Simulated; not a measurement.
# InSb: a two-dimensional strain map, part 3 of 3

Aim: for InSb, map the energy over biaxial and axial strain.

DFT r2SCAN, scalar-relativistic, plane waves, PAW.

## 23. Point p = 0.080, q = 0.040

File input.yaml:

```yaml
crystal:
  lattice:
    - [0.0, 3.498228, 3.368664]
    - [3.498228, 0.0, 3.368664]
    - [3.498228, 3.498228, 0.0]
  atoms:
    - { symbol: In, position: [0.0, 0.0, 0.0] }
    - { symbol: Sb, position: [0.75, 0.75, 0.75] }
basis:
  ecutwfc: 500
kpoints:
  mp_grid: { grid: [10, 10, 10] }
hamiltonian:
  xc: r2scan
scf:
  occupations: { method: gaussian, width: 0.03 }
output:
  forces: true
  stress: true
  eigenvalues: true
  write_density: true
  write_potential: true
  elf: true
  volumetric_format: npy
```

Command:

```
$ dft run input.yaml --threads 1 --pin off --max-ram 2560MiB --backend cpu --events-out ev --progress --plain --runs-dir out
```

Log, cut to the lines that bear on the results:

```text
[...]
SCF converged after 6 iterations
Free energy (F): -12111.230177 eV
[...]
E sigma→0 (E₀):  -12111.230177 eV
Entropy (-TS):   -0.000000 eV (-0.000 meV/atom)
Fermi energy:    4.997758 eV
[...]
--- Forces (eV/Å), atoms counted from 1 ---
  atom   1  In    -0.00000000     0.00000000     0.00000000
  atom   2  Sb     0.00000000     0.00000000    -0.00000000
[...]
--- Stress (GPa, compression-positive) ---
       -5.025430       0.000000       0.000000
       -0.000000      -5.025430       0.000000
        0.000000       0.000000      -4.004228
  P = ⅓ Tr σ = -4.6850 GPa (-46.850 kbar)
--- Band table (eV; the first three rows and the last of 102) ---
  k-point 0: bands = ["-24.0919", "-24.0901", "-24.0901", "-24.0816", "-24.0800", "-9.8856", "-9.8856", "-9.8772", "-9.8387", "-9.8296", "-5.0463", "4.0833", "4.9108", "4.9108", "5.0664", "8.1234", "8.2167", "8.2167"]
[...]
```

It took 46 s on 1 thread of Arm Neoverse V1, shared host; peak memory 0.57 GiB.

The maps below are laid out on this run's own conventional cell (a, b, c = 4.947, 4.947, 6.737 Å).

Density in a lattice plane of the grid's cell (edges 4.95 and 6.74 Å, at 0.000 of the third edge), which holds In and Sb.

Ten even steps from '0' (0.01 e/Å³) to '9' (21.28 e/Å³):
```
321000000000000012
100000000000000000
000000000000000000
000000000000000000
000000000000000000
000000000000000000
000000000000000000
000000000000000000
000000000000000000
000000000000000000
000000000000000000
000000000000000000
000000000100000000
000000013531000000
000000016961000000
000000013531000000
000000000100000000
100000000000000000
321000000000000012
641000000000000014
```
Columns run along the first of these edges and rows up along the second, over one cell in 18 and 20 even steps from the bottom left corner. Atoms in the plane (fractional): In at (0.00, 0.00), Sb at (0.50, 0.25).

ELF in the same plane.

Ten even steps from ' ' (0.00) to '@' (0.67):
```
    ::==----==----------==----==::  
::--==------::..........::------==--
----------::..          ..::--------
--------::..              ..::------
::::::....                  ....::::
......                          ....
                                    
                  ..                
            ..::------::..          
        ..::==****##****==::..      
      ..--++##%%%%%%%%%%##++--..    
    ..--++####****++****####++--..  
    ::++####**++--::--++**####++::  
..::==**%%**++::      ::++**%%**==::
::--++%%@@**==..      ..==**@@%%++--
----++%%@@%%++::      ::++%%@@%%++--
------++@@@@##++--::--++##@@@@++----
::------**@@@@##**++**##@@@@**------
    ::----**@@@@%%%%%%@@@@**----::  
    ..----==**##########**==----..  
```
Columns run along the first of these edges and rows up along the second, over one cell in 18 and 20 even steps from the bottom left corner. Atoms in the plane (fractional): In at (0.00, 0.00), Sb at (0.50, 0.25).

Both are smooth fields of the valence electrons: close to the nuclei they are not physical.

Maxima of ELF outside the ion cores: 0.70 on the Sb–In line, 1.3 Å from Sb.

## 24. At p = -0.040, q = -0.040

File input.yaml:

```yaml
crystal:
  lattice:
    - [0.0, 3.109536, 3.109536]
    - [3.109536, 0.0, 3.109536]
    - [3.109536, 3.109536, 0.0]
  atoms:
    - { symbol: In, position: [0.0, 0.0, 0.0] }
    - { symbol: Sb, position: [0.75, 0.75, 0.75] }
basis:
  ecutwfc: 500
kpoints:
  mp_grid: { grid: [10, 10, 10] }
hamiltonian:
  xc: r2scan
scf:
  occupations: { method: gaussian, width: 0.03 }
output:
  forces: true
  stress: true
  eigenvalues: true
```

Command:

```
$ dft run input.yaml --threads 1 --pin off --max-ram 2560MiB --backend cpu --events-out ev --progress --plain --runs-dir out
```

Log, cut to the lines that bear on the results:

```text
Warning: RAYON_NUM_THREADS=1 ignored (pool sized by the plan → 1); use --threads N
[...]
[... 4 set-up lines as earlier in the session ...]
[...]
Crystal: 2 atoms, lattice volume = 60.134 Å³
[...]
  atom   2  Sb     0.00000000    -0.00000000    -0.00000000
[...]
--- Stress (GPa, compression-positive) ---
       10.052062       0.000000       0.000000
        0.000000      10.052062       0.000000
        0.000000       0.000000      10.052062
  P = ⅓ Tr σ = 10.0521 GPa (100.521 kbar)
--- Band table (eV; the first three rows and the last of 47) ---
  k-point 0: bands = ["-20.6261", "-20.6261", "-20.6261", "-20.5937", "-20.5937", "-6.5552", "-6.5552", "-6.5552", "-6.4164", "-6.4164", "-3.1108", "8.9007", "8.9007", "8.9007", "9.9130", "12.0871", "12.0871", "12.0871"]
[...]
```

Run time: 15 s. Hardware: 1 thread of Arm Neoverse V1, shared host; peak memory 0.57 GiB.

## 25. p = -0.040, q = 0.040

Edit input.yaml of step 24 so:

```diff
@@ -2,4 +2,4 @@
   lattice:
-    - [0.0, 3.109536, 3.109536]
-    - [3.109536, 0.0, 3.109536]
+    - [0.0, 3.109536, 3.368664]
+    - [3.109536, 0.0, 3.368664]
     - [3.109536, 3.109536, 0.0]
```

Command:

```
$ dft run input.yaml --threads 1 --pin off --max-ram 2560MiB --backend cpu --events-out ev --progress --plain --runs-dir out
```

Log, cut to the lines that bear on the results:

```text
Warning: RAYON_NUM_THREADS=1 ignored (pool sized by the plan → 1); use --threads N
[...]
[... 4 set-up lines as earlier in the session ...]
[...]
Crystal: 2 atoms, lattice volume = 65.145 Å³
[...]
  atom   2  Sb     0.00000000     0.00000000    -0.00000000
[...]
--- Stress (GPa, compression-positive) ---
        4.917761       0.000000       0.000000
        0.000000       4.917761       0.000000
        0.000000       0.000000       2.142659
  P = ⅓ Tr σ = 3.9927 GPa (39.927 kbar)
--- Band table (eV; the first three rows and the last of 102) ---
  k-point 0: bands = ["-21.5813", "-21.5813", "-21.5700", "-21.5598", "-21.5467", "-7.4798", "-7.4616", "-7.4616", "-7.3657", "-7.3589", "-3.6327", "7.4295", "7.9189", "7.9189", "8.2192", "10.9508", "10.9508", "11.1491"]
[...]
```

It took 34 s on 1 thread of Arm Neoverse V1, shared host; peak memory 0.62 GiB.

## 26. At p = 0.040, q = -0.040

Edit input.yaml of step 25 so:

```diff
@@ -2,5 +2,5 @@
   lattice:
-    - [0.0, 3.109536, 3.368664]
-    - [3.109536, 0.0, 3.368664]
-    - [3.109536, 3.109536, 0.0]
+    - [0.0, 3.368664, 3.109536]
+    - [3.368664, 0.0, 3.109536]
+    - [3.368664, 3.368664, 0.0]
   atoms:
```

Command:

```
$ dft run input.yaml --threads 1 --pin off --max-ram 2560MiB --backend cpu --events-out ev --progress --plain --runs-dir out
```

Log, cut to the lines that bear on the results:

```text
[...]
SCF converged after 6 iterations
Free energy (F): -12111.415741 eV
[...]
E sigma→0 (E₀):  -12111.415741 eV
Fermi energy:    6.843785 eV
[...]
--- Forces (eV/Å), atoms counted from 1 ---
  atom   1  In    -0.00000000    -0.00000000     0.00000000
  atom   2  Sb     0.00000000     0.00000000     0.00000000
[...]
--- Stress (GPa, compression-positive) ---
       -0.834403       0.000000      -0.000000
        0.000000      -0.834403       0.000000
       -0.000000       0.000000       1.220494
  P = ⅓ Tr σ = -0.1494 GPa (-1.494 kbar)
--- Band table (eV; the first three rows and the last of 102) ---
  k-point 0: bands = ["-22.4893", "-22.4814", "-22.4814", "-22.4696", "-22.4620", "-8.3384", "-8.3384", "-8.3217", "-8.2589", "-8.2437", "-4.1379", "6.6001", "6.6001", "6.7006", "6.9563", "9.8620", "10.0559", "10.0559"]
[...]
```

Run time: 32 s. Hardware: 1 thread of Arm Neoverse V1, shared host; peak memory 0.63 GiB.

## 27. All points together

Energy above the undisturbed cell in meV/atom; points alike by symmetry are filled in, and a dash was not computed:

```
 p \ q  -0.080  -0.040  0.000  0.040  0.080
-0.080   504.2   351.6  242.4  172.6  137.8
-0.040   228.7   132.6   70.5   39.4   35.8
 0.000    80.4    26.9    0.0   -2.7   16.3
 0.040    28.2     6.4    5.3      –   58.4
 0.080    47.5    48.9   66.6   99.2  145.3
```

Pressure in GPa:

```csv
p \ q,-0.080,-0.040,0.000,0.040,0.080
-0.080,24.4,18.8,14.0,10.1,6.9
-0.040,14.0,10.1,6.7,4.0,1.8
0.000,6.7,4.0,1.7,-0.2,-1.7
0.040,1.7,-0.1,-1.7,–,-3.9
0.080,-1.7,-2.9,-3.9,-4.7,-5.3
```

Gap on the mesh in eV:

| p \ q | -0.080 | -0.040 | 0.000 | 0.040 | 0.080 |
| --- | --- | --- | --- | --- | --- |
| -0.080 | 0.98 | 0.87 | 0.77 | 0.57 | 0.22 |
| -0.040 | 0.78 | 1.01 | 0.66 | 0.30 | 0.00 |
| 0.000 | 0.46 | 0.35 | 0.24 | 0.00 | 0.00 |
| 0.040 | 0.15 | 0.23 | 0.18 | – | 0.00 |
| 0.080 | 0.31 | 0.26 | 0.21 | 0.15 | 0.00 |

Where the gap reads zero, the mesh chosen for the insulator is on the coarse side.

## 28. Outcome

The summary covers parts 1 to 3.

| quantity | value |
| --- | --- |
| highest point | 504.2 meV/atom at (p, q) = (-0.080, -0.080) |
| lowest point away from the origin | -2.7 meV/atom at (0.000, 0.040) |

In words: Of the points run, the lowest is (0.000, 0.040), 2.7 meV/atom below the undisturbed cell, which was taken as given and not relaxed at this level. At |p| = |q| = 0.080, points where p and q have the same sign cost 324.7 meV/atom on average, those of opposite sign 92.6: stretching in the plane is cheaper with a contraction along z. The gap on the mesh runs from 0.00 to 1.01 eV over the map. These runs have no spin-orbit coupling; with Sb it would split and shift bands.
